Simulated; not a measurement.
**InSb: N on a Sb site**

Aim: put N on a Sb site into a supercell of InSb, relax it, and see where its spin, its levels and any extra charge sit.

Computed with an electronic-structure code (DFT PBE, scalar-relativistic, plane waves, PAW, unless a step's input says otherwise).

**1. The starting structure**

The structure is cubic, space group F-43m (No. 216). Conventional cell: a = 6.478 Å, b = 6.478 Å, c = 6.478 Å, α = 90.00°, β = 90.00°, γ = 90.00°. In (site symmetry -43m) has 4 Sb at 2.81 Å as nearest neighbours. Around Sb (site symmetry -43m) lie 4 In at 2.81 Å.

As a file:

```cif
data_structure
_symmetry_space_group_name_H-M 'P 1'
_symmetry_Int_Tables_number 1
_cell_length_a 13.7423
_cell_length_b 13.7423
_cell_length_c 13.7423
_cell_angle_alpha 60.000
_cell_angle_beta 60.000
_cell_angle_gamma 60.000
_cell_volume 1835.13
loop_
_atom_site_label
_atom_site_type_symbol
_atom_site_fract_x
_atom_site_fract_y
_atom_site_fract_z
_atom_site_occupancy
In1 In 0.00000 0.00000 0.00000 1
In2 In 0.00000 0.00000 0.33333 1
In3 In 0.00000 0.00000 0.66667 1
In4 In 0.00000 0.33333 0.00000 1
In5 In 0.00000 0.33333 0.33333 1
In6 In 0.00000 0.33333 0.66667 1
In7 In 0.00000 0.66667 0.00000 1
In8 In 0.00000 0.66667 0.33333 1
In9 In 0.00000 0.66667 0.66667 1
In10 In 0.33333 0.00000 0.00000 1
In11 In 0.33333 0.00000 0.33333 1
In12 In 0.33333 0.00000 0.66667 1
In13 In 0.33333 0.33333 0.00000 1
In14 In 0.33333 0.33333 0.33333 1
In15 In 0.33333 0.33333 0.66667 1
In16 In 0.33333 0.66667 0.00000 1
In17 In 0.33333 0.66667 0.33333 1
In18 In 0.33333 0.66667 0.66667 1
In19 In 0.66667 0.00000 0.00000 1
In20 In 0.66667 0.00000 0.33333 1
In21 In 0.66667 0.00000 0.66667 1
In22 In 0.66667 0.33333 0.00000 1
In23 In 0.66667 0.33333 0.33333 1
In24 In 0.66667 0.33333 0.66667 1
In25 In 0.66667 0.66667 0.00000 1
In26 In 0.66667 0.66667 0.33333 1
In27 In 0.66667 0.66667 0.66667 1
Sb1 Sb 0.08333 0.08333 0.08333 1
Sb2 Sb 0.08333 0.08333 0.41667 1
Sb3 Sb 0.08333 0.08333 0.75000 1
Sb4 Sb 0.08333 0.41667 0.08333 1
Sb5 Sb 0.08333 0.41667 0.41667 1
Sb6 Sb 0.08333 0.41667 0.75000 1
Sb7 Sb 0.08333 0.75000 0.08333 1
Sb8 Sb 0.08333 0.75000 0.41667 1
Sb9 Sb 0.08333 0.75000 0.75000 1
Sb10 Sb 0.41667 0.08333 0.08333 1
Sb11 Sb 0.41667 0.08333 0.41667 1
Sb12 Sb 0.41667 0.08333 0.75000 1
Sb13 Sb 0.41667 0.41667 0.08333 1
Sb14 Sb 0.41667 0.41667 0.41667 1
Sb15 Sb 0.41667 0.41667 0.75000 1
Sb16 Sb 0.41667 0.75000 0.08333 1
Sb17 Sb 0.41667 0.75000 0.41667 1
Sb18 Sb 0.41667 0.75000 0.75000 1
Sb19 Sb 0.75000 0.08333 0.08333 1
Sb20 Sb 0.75000 0.08333 0.41667 1
Sb21 Sb 0.75000 0.08333 0.75000 1
Sb22 Sb 0.75000 0.41667 0.08333 1
Sb23 Sb 0.75000 0.41667 0.41667 1
Sb24 Sb 0.75000 0.41667 0.75000 1
Sb25 Sb 0.75000 0.75000 0.08333 1
Sb26 Sb 0.75000 0.75000 0.41667 1
Sb27 Sb 0.75000 0.75000 0.75000 1
```

The runs take a perfect supercell of 54 atoms; the defect goes to fractional position (0.083, 0.083, 0.083).

**2. The perfect supercell**

Contents of input.yaml:

```yaml
crystal:
  lattice:
    - [0.0, 9.7173, 9.7173]
    - [9.7173, 0.0, 9.7173]
    - [9.7173, 9.7173, 0.0]
  atoms:
    - { symbol: In, position: [0.0, 0.0, 0.0] }
    - { symbol: In, position: [0.0, 0.0, 0.333333] }
    - { symbol: In, position: [0.0, 0.0, 0.666667] }
    - { symbol: In, position: [0.0, 0.333333, 0.0] }
    - { symbol: In, position: [0.0, 0.333333, 0.333333] }
    - { symbol: In, position: [0.0, 0.333333, 0.666667] }
    - { symbol: In, position: [0.0, 0.666667, 0.0] }
    - { symbol: In, position: [0.0, 0.666667, 0.333333] }
    - { symbol: In, position: [0.0, 0.666667, 0.666667] }
    - { symbol: In, position: [0.333333, 0.0, 0.0] }
    - { symbol: In, position: [0.333333, 0.0, 0.333333] }
    - { symbol: In, position: [0.333333, 0.0, 0.666667] }
    - { symbol: In, position: [0.333333, 0.333333, 0.0] }
    - { symbol: In, position: [0.333333, 0.333333, 0.333333] }
    - { symbol: In, position: [0.333333, 0.333333, 0.666667] }
    - { symbol: In, position: [0.333333, 0.666667, 0.0] }
    - { symbol: In, position: [0.333333, 0.666667, 0.333333] }
    - { symbol: In, position: [0.333333, 0.666667, 0.666667] }
    - { symbol: In, position: [0.666667, 0.0, 0.0] }
    - { symbol: In, position: [0.666667, 0.0, 0.333333] }
    - { symbol: In, position: [0.666667, 0.0, 0.666667] }
    - { symbol: In, position: [0.666667, 0.333333, 0.0] }
    - { symbol: In, position: [0.666667, 0.333333, 0.333333] }
    - { symbol: In, position: [0.666667, 0.333333, 0.666667] }
    - { symbol: In, position: [0.666667, 0.666667, 0.0] }
    - { symbol: In, position: [0.666667, 0.666667, 0.333333] }
    - { symbol: In, position: [0.666667, 0.666667, 0.666667] }
    - { symbol: Sb, position: [0.083333, 0.083333, 0.083333] }
    - { symbol: Sb, position: [0.083333, 0.083333, 0.416667] }
    - { symbol: Sb, position: [0.083333, 0.083333, 0.75] }
    - { symbol: Sb, position: [0.083333, 0.416667, 0.083333] }
    - { symbol: Sb, position: [0.083333, 0.416667, 0.416667] }
    - { symbol: Sb, position: [0.083333, 0.416667, 0.75] }
    - { symbol: Sb, position: [0.083333, 0.75, 0.083333] }
    - { symbol: Sb, position: [0.083333, 0.75, 0.416667] }
    - { symbol: Sb, position: [0.083333, 0.75, 0.75] }
    - { symbol: Sb, position: [0.416667, 0.083333, 0.083333] }
    - { symbol: Sb, position: [0.416667, 0.083333, 0.416667] }
    - { symbol: Sb, position: [0.416667, 0.083333, 0.75] }
    - { symbol: Sb, position: [0.416667, 0.416667, 0.083333] }
    - { symbol: Sb, position: [0.416667, 0.416667, 0.416667] }
    - { symbol: Sb, position: [0.416667, 0.416667, 0.75] }
    - { symbol: Sb, position: [0.416667, 0.75, 0.083333] }
    - { symbol: Sb, position: [0.416667, 0.75, 0.416667] }
    - { symbol: Sb, position: [0.416667, 0.75, 0.75] }
    - { symbol: Sb, position: [0.75, 0.083333, 0.083333] }
    - { symbol: Sb, position: [0.75, 0.083333, 0.416667] }
    - { symbol: Sb, position: [0.75, 0.083333, 0.75] }
    - { symbol: Sb, position: [0.75, 0.416667, 0.083333] }
    - { symbol: Sb, position: [0.75, 0.416667, 0.416667] }
    - { symbol: Sb, position: [0.75, 0.416667, 0.75] }
    - { symbol: Sb, position: [0.75, 0.75, 0.083333] }
    - { symbol: Sb, position: [0.75, 0.75, 0.416667] }
    - { symbol: Sb, position: [0.75, 0.75, 0.75] }
basis:
  ecutwfc: 420
  fft_grid_basis: typed
kpoints:
  mp_grid: { grid: [1, 1, 1] }
hamiltonian:
  xc: pbe
  pseudopotentials: { kind: paw }
scf:
  occupations: { method: gaussian, width: 0.05 }
output:
  forces: true
  stress: false
  eigenvalues: true
  bader: false
  write_density: true
  volumetric_format: npy
```

On the command line:

```
dft run input.yaml --threads 8 --pin off --max-ram 16384MiB --backend cpu --events-out ev --progress --plain --runs-dir out
```

What it wrote, shortened:

```text
Warning: the atoms were moved onto the symmetric positions of the space group found under crystal.symmetry.tolerance 1.0e-5 (fractional; no operation is sought that the atoms, as they stand in a round, miss by more than twice it, and no atom is moved by as much as it), and the run uses [...]
Warning: RAYON_NUM_THREADS=8 ignored (pool sized by the plan → 8); use --threads N
[...]
Pseudopotentials: kind: paw
Pseudopotential: In, paw, valence charge 13, recommended cutoff 420 eV (normal), In.paw
Pseudopotential: Sb, paw, valence charge 15, recommended cutoff 420 eV (normal), Sb.paw
Functional definition: PBE
[...]
Crystal: 54 atoms, lattice volume = 1835.130 Å³
Basis set: ecut = 420 eV, 35749 PW (Γ), exchange–correlation on 192×192×192 points (8 copies of the dense FFT grid, shifted against one another)
[...]
SCF iter   7: F=-326215.719264 eV  HF=-326215.719264 eV  |F-HF|=1.34e-9  |Δ(HF+E_count)|=   2.12e-7  Δρ=8.68e-7  dr2=9.42e-9  ethr=1.32e-11  ⟨swp⟩=14.0  Hψ=2724  notcnv=0
[...]
SCF converged after 7 iterations
Free energy (F): -326215.719264 eV
[...]
E sigma→0 (E₀):  -326215.680699 eV
Entropy (-TS):   -0.077131 eV (-1.428 meV/atom)
Fermi energy:    7.492374 eV
[...]
--- Forces (eV/Å), atoms counted from 1 ---
  atom   1  In    -0.00000000    -0.00000000    -0.00000000
  atom   2  In     0.00000000    -0.00000000    -0.00000000
  atom   3  In     0.00000000    -0.00000000    -0.00000000
  atom   4  In     0.00000000    -0.00000000    -0.00000000
  atom   5  In     0.00000000    -0.00000000    -0.00000000
  atom   6  In     0.00000000    -0.00000000    -0.00000000
  atom   7  In     0.00000000    -0.00000000    -0.00000000
  atom   8  In     0.00000000    -0.00000000    -0.00000000
[...]
--- Band table (eV) ---
[...]
```

Run time: 20 s. Hardware: 8 threads of Arm Neoverse N1, shared host; peak memory 2.6 GiB.

**3. Relaxing the defect cell**

Atoms within 3.2 Å of the site are nudged at random by about 0.03 Å and given small starting moments, so that symmetry and spin can break.

Changes to input.yaml since step 2:

```diff
@@ -6,6 +6,6 @@
   atoms:
-    - { symbol: In, position: [0.0, 0.0, 0.0] }
-    - { symbol: In, position: [0.0, 0.0, 0.333333] }
+    - { symbol: In, position: [0.0007525482, 0.0026263416, -0.0033012081], spin: 0.5 }
+    - { symbol: In, position: [0.0034187689, -0.0026250225, 0.3298754253], spin: 0.5 }
     - { symbol: In, position: [0.0, 0.0, 0.666667] }
-    - { symbol: In, position: [0.0, 0.333333, 0.0] }
+    - { symbol: In, position: [-0.0003392374, 0.3326275763, 0.0010304128], spin: 0.5 }
     - { symbol: In, position: [0.0, 0.333333, 0.333333] }
@@ -15,3 +15,3 @@
     - { symbol: In, position: [0.0, 0.666667, 0.666667] }
-    - { symbol: In, position: [0.333333, 0.0, 0.0] }
+    - { symbol: In, position: [0.3322459363, -0.0014240206, -0.0025965949], spin: 0.5 }
     - { symbol: In, position: [0.333333, 0.0, 0.333333] }
@@ -33,3 +33,3 @@
     - { symbol: In, position: [0.666667, 0.666667, 0.666667] }
-    - { symbol: Sb, position: [0.083333, 0.083333, 0.083333] }
+    - { symbol: "N", position: [0.0755438721, 0.0857651326, 0.0867515427], spin: 0.5 }
     - { symbol: Sb, position: [0.083333, 0.083333, 0.416667] }
@@ -60,2 +60,4 @@
     - { symbol: Sb, position: [0.75, 0.75, 0.75] }
+magnetization:
+  spin_polarized: true
 basis:
@@ -73,5 +75,10 @@
   stress: false
-  eigenvalues: true
+  eigenvalues: false
   bader: false
-  write_density: true
+  write_density: false
   volumetric_format: npy
+  populations: true
+relax:
+  adjacent_minimum: "off"
+  max_steps: 30
+  f_tol: 0.05
```

On the command line:

```
dft run input.yaml --threads 8 --pin off --max-ram 16384MiB --backend cpu --events-out ev --progress --plain --runs-dir out
```

What it wrote:

```text
settings of this run that can trade accuracy for cost: output.eigenvalues: false. Do not mix this run's numbers with those of runs without the same settings; the input reference describes each key
Warning: RAYON_NUM_THREADS=8 ignored (pool sized by the plan → 8); use --threads N
Engine: dft, aarch64-unknown-linux-gnu
[... 2 set-up lines as earlier in the session ...]
Pseudopotential: N, paw, valence charge 5, recommended cutoff 420 eV (normal), N.paw
[... 2 set-up lines as earlier in the session ...]
  parameter kappa = 0.804
  parameter beta = 0.06672455060314922
  exchange = pbe_x(kappa = kappa, mu = beta*pi^2/3)
  correlation = pbe_c(beta = beta)
Crystal: 54 atoms, lattice volume = 1835.130 Å³
Basis set: ecut = 420 eV, 35749 PW (Γ), exchange–correlation on 192×192×192 points (8 copies of the dense FFT grid, shifted against one another)
Bands: 450, of which v1, the nominal top of the filled ones, is band 373 counted from 1 (372 counted from 0)
Symmetry: 1 space group operations
Space group: P1 (ITA 1), of the structure as read, at distance tolerance 1.2e-4 Å
Magnetic group: BNS 1.1 (UNI 1), of the structure as read, at distance tolerance 1.2e-4 Å
k-points: 1
Non-local potential: In, projectors of the file, l = 0: 2, l = 1: 2, l = 2: 2, l = 3: 2
Non-local potential: N, projectors of the file, l = 0: 2, l = 1: 2, l = 2: 1
Non-local potential: Sb, projectors of the file, l = 0: 2, l = 1: 2, l = 2: 2, l = 3: 2
PAW form: soft (Blöchl's): semilocal exchange-correlation on the pseudo side does not see the compensation charge
PAW one-centre angular grid: In, 590 points (default); XC on 64 Gauss nodes
PAW one-centre angular grid: N, 110 points (default); XC on 64 Gauss nodes
PAW one-centre angular grid: Sb, 590 points (default); XC on 64 Gauss nodes
Initial density: superposition of atomic densities (chi_scale 0.1, normalization cell, long waves kept (reshape's long-wave potential 0.33 eV rms))
Starting moments: Σ|m| = 2.5 μB on 5 of 54 sites
Initial wavefunctions: pseudopotential atomic-orbital guess
Functional: x = pbe(κ = 0.804, μ = 0.2195149727645171), c = pbe(β = 0.06672455060314922)
SCF iter   1: F=—  HF=-320118.765760 eV  |F-HF|=—  |Δ(HF+E_count)|=         —  Δρ=2.15e-2 (↑2.05e-2 ↓2.15e-2)  dr2=9.30e1  dr2_m=6.16e-1  M=2.261 μB ∫|m|=2.273 μB  β_m=0.30  ethr=3.10e-3  ⟨swp⟩=8.0  Hψ=4014  notcnv=0
preconditioner: auto → Kerker (q_TF=auto, 2.348 Å⁻¹)  [metal: Δε(μ)=0.041 eV  Ē_g=12.977 eV  σ=0.050 eV  W_gap=0.41  n_scr=410 (ndim 8)  ℏωp=19.1 eV  f_vac=0.017  D(μ)=55.27/eV (n_scr^D=410)]
spin=Collinear: Kerker preconditioning applied to the charge; magnetization (m = ρ↑ − ρ↓) channel mixes plain (no charge-response kernel on spin).
SCF iter   2: F=—  HF=-320115.327397 eV  |F-HF|=—  |Δ(HF+E_count)|=    3.44e0  Δρ=1.51e-2 (↑1.42e-2 ↓1.51e-2)  dr2=2.22e1  dr2_m=3.33e-1  M=1.165 μB ∫|m|=1.225 μB  β_m=0.30  ethr=3.10e-3  ⟨swp⟩=2.0  Hψ=1282  notcnv=0  defer=64
SCF iter   3: F=—  HF=-320113.632191 eV  |F-HF|=—  |Δ(HF+E_count)|=    1.70e0  Δρ=1.10e-2 (↑9.37e-3 ↓1.10e-2)  dr2=1.57e1  dr2_m=3.58e-1  M=2.000 μB ∫|m|=2.040 μB  β_m=0.30  ethr=2.97e-3  ⟨swp⟩=2.0  Hψ=1269  notcnv=0  defer=107
SCF iter   4: F=—  HF=-320111.918453 eV  |F-HF|=—  |Δ(HF+E_count)|=    1.71e0  Δρ=3.61e-3 (↑3.10e-3 ↓3.61e-3)  dr2=1.06e0  dr2_m=8.07e-2  M=1.953 μB ∫|m|=2.043 μB  β_m=0.30  ethr=2.11e-3  ⟨swp⟩=3.0  Hψ=980  notcnv=0  defer=129
SCF iter   5: F=—  HF=-320111.833295 eV  |F-HF|=—  |Δ(HF+E_count)|=   8.52e-2  Δρ=2.43e-3 (↑2.26e-3 ↓2.43e-3)  dr2=6.42e-1  dr2_m=4.24e-2  M=1.966 μB ∫|m|=2.083 μB  β_m=0.30  ethr=1.42e-4  ⟨swp⟩=2.0  Hψ=1178  notcnv=0  defer=136
SCF iter   6: F=—  HF=-320111.962420 eV  |F-HF|=—  |Δ(HF+E_count)|=   1.29e-1  Δρ=1.97e-3 (↑1.97e-3 ↓1.74e-3)  dr2=1.89e-1  dr2_m=2.29e-2  M=1.967 μB ∫|m|=2.114 μB  β_m=0.30  ethr=8.61e-5  ⟨swp⟩=2.0  Hψ=1268  notcnv=0  defer=136
[... 132 lines left out ...]
    - { symbol: N, position: [0.08285536919674547, 0.08359357344856322, 0.08321069976406473] }
    - { symbol: Sb, position: [0.0800344343619004, 0.07979010402827126, 0.41099687019319786] }
    - { symbol: Sb, position: [0.08035919679130069, 0.08032409029094603, 0.7629361657371035] }
    - { symbol: Sb, position: [0.0807210482315808, 0.40900819336633165, 0.08049332686609678] }
    - { symbol: Sb, position: [0.0822952530345755, 0.4169580205435046, 0.41746968676689755] }
    - { symbol: Sb, position: [0.07940024578813631, 0.41177195512855, 0.7621231817334607] }
    - { symbol: Sb, position: [0.07961387666073122, 0.7618769020480234, 0.07964174669164809] }
    - { symbol: Sb, position: [0.08020078027378719, 0.7629852940616966, 0.40927280348796] }
    - { symbol: Sb, position: [0.08210477182481551, 0.7504724146465389, 0.7501117388717591] }
    - { symbol: Sb, position: [0.4105251506785348, 0.07969273099940247, 0.08013170707836384] }
    - { symbol: Sb, position: [0.4168472839897418, 0.08257172917865543, 0.41577879683943986] }
    - { symbol: Sb, position: [0.40923094630885976, 0.08114433329681142, 0.7623970707890932] }
    - { symbol: Sb, position: [0.4162286954004143, 0.41769466409351474, 0.0824776755412503] }
    - { symbol: Sb, position: [0.41740225840835543, 0.4156972299048428, 0.41709334168063567] }
    - { symbol: Sb, position: [0.41519948720064154, 0.4153890957629805, 0.751571875974621] }
    - { symbol: Sb, position: [0.40929280700825615, 0.7626409519673796, 0.08032703019493259] }
    - { symbol: Sb, position: [0.4150915953781965, 0.750246598244359, 0.4152693937493449] }
    - { symbol: Sb, position: [0.4155240874569587, 0.7523878119303214, 0.7504098148953632] }
    - { symbol: Sb, position: [0.7625806767114981, 0.0803821895940251, 0.08085220850606328] }
    - { symbol: Sb, position: [0.7625078056850063, 0.08024326352078698, 0.4111287997196101] }
    - { symbol: Sb, position: [0.7502832201950697, 0.08202925918485704, 0.7510242246517391] }
    - { symbol: Sb, position: [0.7623552810476634, 0.410867852870031, 0.08000766138844673] }
    - { symbol: Sb, position: [0.7519070553863003, 0.41561470613481316, 0.41481734655844393] }
    - { symbol: Sb, position: [0.7507752543929513, 0.41472121618469937, 0.7521597628085805] }
    - { symbol: Sb, position: [0.7501351740586267, 0.7503336918967459, 0.08192973441032725] }
    - { symbol: Sb, position: [0.7512026149019219, 0.7516469941850851, 0.4153973463843257] }
    - { symbol: Sb, position: [0.7496833584418297, 0.7510686275081104, 0.7504770197406838] }
--- Löwdin populations: 54 sites ---
  site symbol       q [e]    m [muB]
     0     In     12.7585     0.0000
     1     In     12.7583     0.0000
     2     In     12.9933     0.0000
     3     In     12.7581     0.0000
     4     In     12.9869    -0.0000
     5     In     12.9871    -0.0000
     6     In     12.9933     0.0000
     7     In     12.9870    -0.0000
     8     In     12.9935     0.0000
     9     In     12.7593     0.0000
    10     In     12.9869    -0.0000
    11     In     12.9865    -0.0000
    12     In     12.9866    -0.0000
    13     In     12.9718    -0.0000
    14     In     12.9869    -0.0000
    15     In     12.9868    -0.0000
    16     In     12.9865    -0.0000
    17     In     12.9840    -0.0000
    18     In     12.9926     0.0000
    19     In     12.9865    -0.0000
    20     In     12.9929     0.0000
    21     In     12.9864    -0.0000
    22     In     12.9867    -0.0000
    23     In     12.9837    -0.0000
    24     In     12.9929     0.0000
    25     In     12.9836    -0.0000
    26     In     12.9837    -0.0000
    27      N      5.8291    -0.0000
    28     Sb     14.9864    -0.0000
    29     Sb     14.9860    -0.0000
    30     Sb     14.9862    -0.0000
    31     Sb     14.9706    -0.0000
    32     Sb     14.9861    -0.0000
    33     Sb     14.9864    -0.0000
    34     Sb     14.9859    -0.0000
    35     Sb     14.9600    -0.0000
    36     Sb     14.9871    -0.0000
    37     Sb     14.9715    -0.0000
    38     Sb     14.9863    -0.0000
    39     Sb     14.9716    -0.0000
    40     Sb     14.9713    -0.0000
    41     Sb     14.9685    -0.0000
    42     Sb     14.9866    -0.0000
    43     Sb     14.9686    -0.0000
    44     Sb     14.9685    -0.0000
    45     Sb     14.9871    -0.0000
    46     Sb     14.9869    -0.0000
    47     Sb     14.9605    -0.0000
    48     Sb     14.9872    -0.0000
    49     Sb     14.9690    -0.0000
    50     Sb     14.9689    -0.0000
    51     Sb     14.9606    -0.0000
    52     Sb     14.9690    -0.0000
    53     Sb     14.9605    -0.0000
  spilling = 0.001412 (of n_electrons = 746.000000)
settings of this run that can trade accuracy for cost: output.eigenvalues: false. Do not mix this run's numbers with those of runs without the same settings; the input reference describes each key
```

Wall time 4 min (8 threads of Arm Neoverse N1, shared host); peak memory 4.4 GiB.

| step | energy from step 1 (eV) | largest force component (eV/Å) |
| --- | --- | --- |
| 1 | 0.000 | 1.340 |
| 2 | -1.445 | 1.091 |
| 3 | -2.640 | 0.649 |
| 4 | -3.151 | 0.213 |
| 5 | -3.259 | 0.043 |
| 6 | -3.259 | 0.043 |

[end of part 1 of 4]
